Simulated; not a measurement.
# ZnO: a line through a two-coordinate scan, part 2 of 2

How does the energy of ZnO (P6_3mc, No. 186; 4 atoms in the cell) vary with equal normal strain along x, y and z, at amplitude of mode 4 (88 cm⁻¹) = −0.066 Å?

DFT PBEsol, scalar-relativistic, plane waves, PAW. The steps go on from the part before.

### 10 Point (−0.066 Å, 1.67 %)

Input file input.yaml:

```yaml
crystal:
  lattice:
    - [3.2848883912, 0.0, 0.0]
    - [-1.6424441956, 2.8447967954, 0.0]
    - [0.0, 0.0, 5.3024647814]
  atoms:
    - { symbol: Zn, position: [0.3130605441, 0.6666666667, 0.0015754465] }
    - { symbol: Zn, position: [0.6869394559, 0.3333333333, 0.5015754465] }
    - { symbol: O, position: [0.3501716396, 0.6666666667, 0.3805245535] }
    - { symbol: O, position: [0.6498283604, 0.3333333333, 0.8805245535] }
basis:
  ecutwfc: 520.0
kpoints:
  mp_grid: { grid: [9, 9, 6] }
hamiltonian:
  xc: pbesol
  pseudopotentials: { kind: paw, paw: { folder: soft_1 } }
scf:
  occupations: { method: gaussian, width: 0.05 }
output:
  forces: true
  stress: true
  eigenvalues: true
  write_density: true
  write_potential: true
  elf: true
  volumetric_format: npy
```

Started as:

```bash
$ dft run input.yaml --threads 1 --pin off --max-ram 2048MiB --backend cpu --events-out ev --progress --plain --runs-dir out
```

Standard output:

```text
Warning: <dir> the record states the generating functional pbe (its physics header spells it `PBE`), which answers neither for hamiltonian.xc's functional nor for the pbesol family's — results may be inconsistent (PPs are generated against a specific XC)
Warning: <dir> the record states the generating functional pbe (its physics header spells it `PBE`), which answers neither for hamiltonian.xc's functional nor for the pbesol family's — results may be inconsistent (PPs are generated against a specific XC)
Warning: RAYON_NUM_THREADS=1 ignored (pool sized by the plan → 1); use --threads N
Engine: dft, x86_64-unknown-linux-gnu
Pseudopotentials: kind: paw
Pseudopotential: Zn, paw, valence charge 12, recommended cutoff 420 eV (normal), <dir>
Pseudopotential: O, paw, valence charge 6, recommended cutoff 420 eV (normal), <dir>
Functional definition: PBEsol
  exchange = pbesol_x
  correlation = pbesol_c
Crystal: 4 atoms, lattice volume = 49.551 Å³
Basis set: ecut = 520 eV, 1315 PW (Γ), exchange–correlation on 50×50×80 points (8 copies of the dense FFT grid, shifted against one another)
Bands: 22, of which v1, the nominal top of the filled ones, is band 18 counted from 1 (17 counted from 0)
Symmetry: 2 space group operations
Space group: P21 (ITA 4), of the structure as read, at distance tolerance 3.7e-5 Å
k-points: 164 of 486 (time reversal used)
Non-local potential: Zn, projectors of the file, l = 0: 2, l = 1: 2, l = 2: 3, l = 3: 1
Non-local potential: O, projectors of the file, l = 0: 2, l = 1: 2, l = 2: 1
PAW form: soft (Blöchl's): semilocal exchange-correlation on the pseudo side does not see the compensation charge
PAW frozen core: Zn, regenerated for the run's functional, and the local potential with it (the file was generated under x = pbe(κ = 0.804, μ = 0.2195149727645171), c = pbe(β = 0.06672455060314922))
PAW frozen core: O, regenerated for the run's functional, and the local potential with it (the file was generated under x = pbe(κ = 0.804, μ = 0.2195149727645171), c = pbe(β = 0.06672455060314922))
PAW one-centre angular grid: Zn, 590 points (default); XC on 64 Gauss nodes
PAW one-centre angular grid: O, 110 points (default); XC on 64 Gauss nodes
Initial density: superposition of atomic densities (chi_scale 0.1, normalization cell, long waves kept (reshape's long-wave potential 0.00 eV rms))
Initial wavefunctions: pseudopotential atomic-orbital guess
Functional: x = pbesol(κ = 0.804, μ = 0.12345679012345678), c = pbesol(β = 0.046)
SCF iter   1: F=—  HF=-7685.185161 eV  |F-HF|=—  |Δ(HF+E_count)|=         —  Δρ=1.11e-1  dr2=3.21e0  ethr=3.10e-3  ⟨swp⟩=6.1  Hψ=18357  notcnv=0
preconditioner: auto → Resta (q_TF=auto, 2.587 Å⁻¹)  ε∞=6.5  [insulator: Δε(μ)=0.879 eV  Ē_g=13.510 eV  σ=0.050 eV  W_gap=1.00  n_scr=22 (ndim 8)  ℏωp=31.7 eV  f_vac=0.001  D(μ)=0.00/eV (n_scr^D=0)  ε∞_Penn≈6.5]
SCF iter   2: F=—  HF=-7684.321577 eV  |F-HF|=—  |Δ(HF+E_count)|=   8.64e-1  Δρ=2.39e-2  dr2=1.95e-1  ethr=3.10e-3  ⟨swp⟩=2.7  Hψ=8387  notcnv=0
SCF iter   3: F=—  HF=-7684.210506 eV  |F-HF|=—  |Δ(HF+E_count)|=   1.11e-1  Δρ=1.70e-2  dr2=1.21e-1  ethr=5.40e-4  ⟨swp⟩=2.0  Hψ=8200  notcnv=0
SCF iter   4: F=—  HF=-7684.204620 eV  |F-HF|=—  |Δ(HF+E_count)|=   5.89e-3  Δρ=7.71e-3  dr2=1.83e-2  ethr=3.37e-4  ⟨swp⟩=2.0  Hψ=6888  notcnv=0
SCF iter   5: F=—  HF=-7684.215977 eV  |F-HF|=—  |Δ(HF+E_count)|=   1.14e-2  Δρ=2.11e-3  dr2=2.95e-3  ethr=5.09e-5  ⟨swp⟩=2.0  Hψ=8200  notcnv=0
SCF iter   6: F=—  HF=-7684.216245 eV  |F-HF|=—  |Δ(HF+E_count)|=   2.68e-4  Δρ=8.62e-4  dr2=2.69e-4  ethr=8.19e-6  ⟨swp⟩=2.8  Hψ=6500  notcnv=0
SCF iter   7: F=—  HF=-7684.216360 eV  |F-HF|=—  |Δ(HF+E_count)|=   1.15e-4  Δρ=1.47e-4  dr2=6.32e-6  ethr=7.47e-7  ⟨swp⟩=2.0  Hψ=5835  notcnv=0
SCF iter   8: F=—  HF=-7684.216382 eV  |F-HF|=—  |Δ(HF+E_count)|=   2.23e-5  Δρ=2.53e-5  dr2=4.05e-7  ethr=1.75e-8  ⟨swp⟩=2.0  Hψ=6225  notcnv=0
SCF iter   9: F=-7684.216382 eV  HF=-7684.216382 eV  |F-HF|=4.96e-9  |Δ(HF+E_count)|=   4.11e-7  Δρ=3.73e-6  dr2=8.00e-9  ethr=2.78e-10  ⟨swp⟩=10.2  Hψ=28939  notcnv=0
SCF 1 converged in 9 iterations: F = -7684.216382 eV  dr2 = 8.00e-9
SCF converged after 9 iterations
Free energy (F): -7684.216382 eV
Harris-Foulkes:  -7684.216382 eV  (|F-HF|=4.96e-9)
Internal energy: -7684.216382 eV  (E = F + TS)
E sigma→0 (E₀):  -7684.216382 eV
Fermi energy:    6.749259 eV
--- Per-component energies (eV) ---
  E_band       = 41.138551
  E_kinetic    = 625.526946
  E_local      = -4498.466663  (includes V_loc(G=0)·N_el)
  E_nonlocal   = 1759.544820
  E_hartree    = 1684.932097
  E_xc         = -294.028651
  E_vxc        = -280.455318  (∫ρ·V_xc dr)
  E_paw        = -4039.390047  (= ΣΔE_a)
  E_vpaw       = -934.877728  (= ΣTr[D̂ρ^β])
  E_aug_tail   = 0.000602  (compensation charges beyond the density's cutoff)
  E_ewald      = -2924.000774
  E_core_change = 1.665288  (= ΣΔE_core)
  E_smearing   = -0.000000  (= −TS)
  E_closure    = -0.000000  (closes the sum)
  Σ components = -7684.216382   (vs F -7684.216382, Δ=0.00e0)
--- Forces (eV/Å), atoms counted from 1 ---
  atom   1  Zn     0.12355434     0.00429963     0.01169403
  atom   2  Zn    -0.12355434    -0.00429963     0.01169403
  atom   3  O     -0.05642006     0.00446972    -0.01170221
  atom   4  O      0.05642006    -0.00446972    -0.01170221
  max |Σ_I F_I| component: 1.64e-5 eV/Å
--- Stress (GPa, compression-positive) ---
       -6.605386       0.004264       0.000000
        0.004264      -6.509657      -0.000000
        0.000000      -0.000000      -6.599451
  P = ⅓ Tr σ = -6.5715 GPa (-65.715 kbar)
--- Band table (eV; the first three rows and the last of 164) ---
  k-point 0: bands = ["-11.2826", "-10.5860", "0.8457", "0.9073", "0.9227", "1.0388", "1.0542", "1.1019", "1.9326", "1.9808", "2.1222", "2.1632", "2.4164", "5.6490", "5.7182", "6.3549", "6.4189", "6.4363", "7.0621", "11.4226", "14.3455", "18.7932"]
  k-point 1: bands = ["-11.2384", "-10.6352", "0.8525", "0.8689", "0.9008", "0.9430", "1.0371", "1.0769", "1.9497", "1.9949", "2.1195", "2.1510", "2.7279", "5.6867", "5.7459", "5.8022", "6.3713", "6.3865", "7.7315", "11.1903", "14.5581", "18.8365"]
  k-point 2: bands = ["-11.1158", "-10.7677", "0.7478", "0.7796", "0.8948", "0.9401", "0.9992", "1.0173", "1.9977", "2.0332", "2.1062", "2.1149", "3.4001", "4.9717", "5.8567", "5.8928", "6.2413", "6.2487", "8.7137", "10.5693", "15.1789", "17.5884"]
  k-point 163: bands = ["-10.5410", "-10.5410", "0.5816", "0.5816", "1.2699", "1.2699", "1.3682", "1.3682", "2.0966", "2.0966", "2.1839", "2.1839", "3.1008", "3.1008", "4.7594", "4.7594", "5.1700", "5.1700", "12.1003", "12.1003", "14.7405", "14.7405"]
```

It took 15 s on 1 thread of Intel Xeon 6975P-C (Granite Rapids), shared host; peak memory 0.55 GiB.

Density in a lattice plane of the grid's cell (edges 3.28 and 5.30 Å, at 0.333 of the third edge), which holds Zn and O.

Values in e/Å³, 12 rows by 8 columns:
```
 0.28  0.24  0.25  0.55  2.64  6.54  4.37  0.97
 0.20  0.11  0.14  0.45  2.35  5.91  3.90  0.84
 0.11  0.06  0.07  0.20  0.66  1.33  0.99  0.34
 0.09  0.05  0.05  0.12  0.30  0.55  0.52  0.25
 0.19  0.09  0.10  0.20  0.92  5.37  5.26  0.87
 0.30  0.20  0.21  0.33  2.18 24.93 24.22  1.97
 0.32  0.36  0.36  0.33  0.88  4.88  4.78  0.84
 0.22  0.31  0.31  0.22  0.23  0.40  0.40  0.23
 0.11  0.16  0.15  0.11  0.08  0.09  0.09  0.09
 0.09  0.12  0.11  0.08  0.06  0.06  0.06  0.07
 0.17  0.23  0.20  0.15  0.17  0.22  0.19  0.15
 0.28  0.35  0.31  0.32  0.76  1.41  1.05  0.43
```
Columns run along the first of these edges and rows up along the second, over one cell in 8 and 12 even steps from the bottom left corner. Atoms in the plane (fractional): Zn at (0.69, 0.50), O at (0.65, 0.88).

ELF in the same plane.

Values, 12 rows by 8 columns:
```
0.18 0.12 0.14 0.51 0.79 0.53 0.71 0.74
0.24 0.09 0.14 0.57 0.79 0.59 0.73 0.73
0.15 0.05 0.08 0.34 0.67 0.77 0.71 0.47
0.09 0.04 0.04 0.10 0.13 0.14 0.13 0.12
0.12 0.12 0.11 0.12 0.12 0.02 0.02 0.13
0.14 0.31 0.30 0.14 0.07 0.00 0.00 0.07
0.18 0.52 0.51 0.21 0.11 0.03 0.03 0.11
0.27 0.52 0.51 0.28 0.13 0.17 0.17 0.12
0.16 0.29 0.28 0.16 0.08 0.08 0.08 0.08
0.09 0.12 0.11 0.07 0.05 0.05 0.05 0.06
0.12 0.16 0.14 0.12 0.26 0.40 0.35 0.17
0.13 0.15 0.14 0.28 0.71 0.79 0.78 0.48
```
Columns run along the first of these edges and rows up along the second, over one cell in 8 and 12 even steps from the bottom left corner. Atoms in the plane (fractional): Zn at (0.69, 0.50), O at (0.65, 0.88).

Both are smooth fields of the valence electrons: close to the nuclei they are not physical.

Maxima of ELF outside the ion cores: 0.83 in the shell around O, 0.6 Å from O.

On the map this point reads 62 meV.

### 11 Point (−0.066 Å, 2.50 %)

Changes to input.yaml since step 10:

```diff
@@ -2,5 +2,5 @@
   lattice:
-    - [3.2848883912, 0.0, 0.0]
-    - [-1.6424441956, 2.8447967954, 0.0]
-    - [0.0, 0.0, 5.3024647814]
+    - [3.3117051254, 0.0, 0.0]
+    - [-1.6558525627, 2.8680207685, 0.0]
+    - [0.0, 0.0, 5.3457523369]
   atoms:
```

Started as:

```bash
$ dft run input.yaml --threads 1 --pin off --max-ram 2048MiB --backend cpu --events-out ev --progress --plain --runs-dir out
```

Standard output, shortened:

```text
[...]
SCF converged after 9 iterations
Free energy (F): -7684.155829 eV
[...]
E sigma→0 (E₀):  -7684.155829 eV
Fermi energy:    6.387541 eV
[...]
--- Forces (eV/Å), atoms counted from 1 ---
  atom   1  Zn     0.12300967     0.00417204     0.00878142
  atom   2  Zn    -0.12300967    -0.00417204     0.00878142
  atom   3  O     -0.06965182     0.00423844    -0.00879039
  atom   4  O      0.06965182    -0.00423844    -0.00879039
[...]
--- Stress (GPa, compression-positive) ---
       -9.280967      -0.060484       0.000000
       -0.060484      -9.181608       0.000000
        0.000000       0.000000      -9.217116
  P = ⅓ Tr σ = -9.2266 GPa (-92.266 kbar)
--- Band table (eV; the first three rows and the last of 164) ---
  k-point 0: bands = ["-11.4420", "-10.7818", "0.6082", "0.6645", "0.6816", "0.8061", "0.8510", "0.8662", "1.6250", "1.6711", "1.8040", "1.8429", "2.0937", "5.3336", "5.3998", "6.0187", "6.0772", "6.0912", "6.6837", "10.9893", "13.9212", "18.3295"]
[...]
```

Wall time 16 s (1 thread of Intel Xeon 6975P-C (Granite Rapids), shared host); peak memory 0.56 GiB.

Density in a lattice plane of the grid's cell (edges 3.31 and 5.35 Å, at 0.333 of the third edge), which holds Zn and O.

Ten even steps from ' ' (0.04 e/Å³) to '@' (34.46 e/Å³):
```
                  ....      
                ..::..      
                ..::..      
                  ..        
                            
                            
                            
                            
                ..==++::    
                ::%%@@==    
                ..==++::    
                            
                            
                            
                            
                            
                            
                            
                            
                            
```
Columns run along the first of these edges and rows up along the second, over one cell in 14 and 20 even steps from the bottom left corner. Atoms in the plane (fractional): Zn at (0.69, 0.50), O at (0.65, 0.88).

ELF in the same plane.

Ten even steps from '0' (0.00) to '9' (0.80):
```
11111489989985
21112599746996
31112699757997
21012589999986
10001368999863
10000123443321
10000111111111
11111111000011
11221111000001
12343110000001
13564211000001
25665311100011
35665321111111
34554321111111
12333210000001
11111100000000
11111000000000
11111112333211
11211135777632
11111258999963
```
Columns run along the first of these edges and rows up along the second, over one cell in 14 and 20 even steps from the bottom left corner. Atoms in the plane (fractional): Zn at (0.69, 0.50), O at (0.65, 0.88).

Both are smooth fields of the valence electrons: close to the nuclei they are not physical.

The highest ELF values outside the cores: 0.83 in the shell around O, 0.7 Å from O.

On the map this point reads 123 meV.

### 12 The line in numbers

The summary covers parts 1 to 2.

```
equal normal strain along x, y and z (%)  step  energy (meV)  slope (meV per %)  pressure (GPa)  band gap on the k-mesh (eV)  largest force on an atom (eV/Å)
                                   −2.50     3           137               −108            12.9                        0.790                            0.127
                                   −1.67     5            64                −69             8.0                        0.757                            0.127
                                   −0.83     6            22                −32             3.7                        0.725                            0.126
                                    0.00     7             9                  1            −0.1                        0.692                            0.126
                                    0.83     8            23                 32            −3.5                        0.659                            0.125
                                    1.67    10            62                 60            −6.6                        0.626                            0.124
                                    2.50    11           123                 86            −9.2                        0.592                            0.123
```

Energies count from the relaxed high-symmetry cell. Slopes come from the forces (and the stress, where the cell changes), not from differences of energies.

| run | outcome |
| --- | --- |
| step 4, run with symmetry.detect false, mp_grid.shift [0.5, 0.5, 0.5], chi_scale 0.0, ecutwfc left out (against step 3) | +4.0 meV/atom; the gap on the mesh goes from 0.79 to 1.29 eV |
| step 9, run with occupations.method tetrahedron_uncorrected, ecutwfc left out, width left out (against step 8) | +4.1 meV/atom |

In words: Along the line the energy is lowest at 0.00 %, 9 meV from the zero. Energies and slopes round the minimum, fitted together, put the minimum at −0.029 %, with a curvature of about 38 meV per %². The highest point computed, at −2.50 %, lies 128 meV above the lowest. This is one cut through a surface in two coordinates; the map's lowest point lies off it. With the other coordinates free, the energies away from the reference would be the same or lower.

These are semilocal Kohn-Sham gaps, which aren't the measured quantity. Such gaps usually fall short of the measured ones.
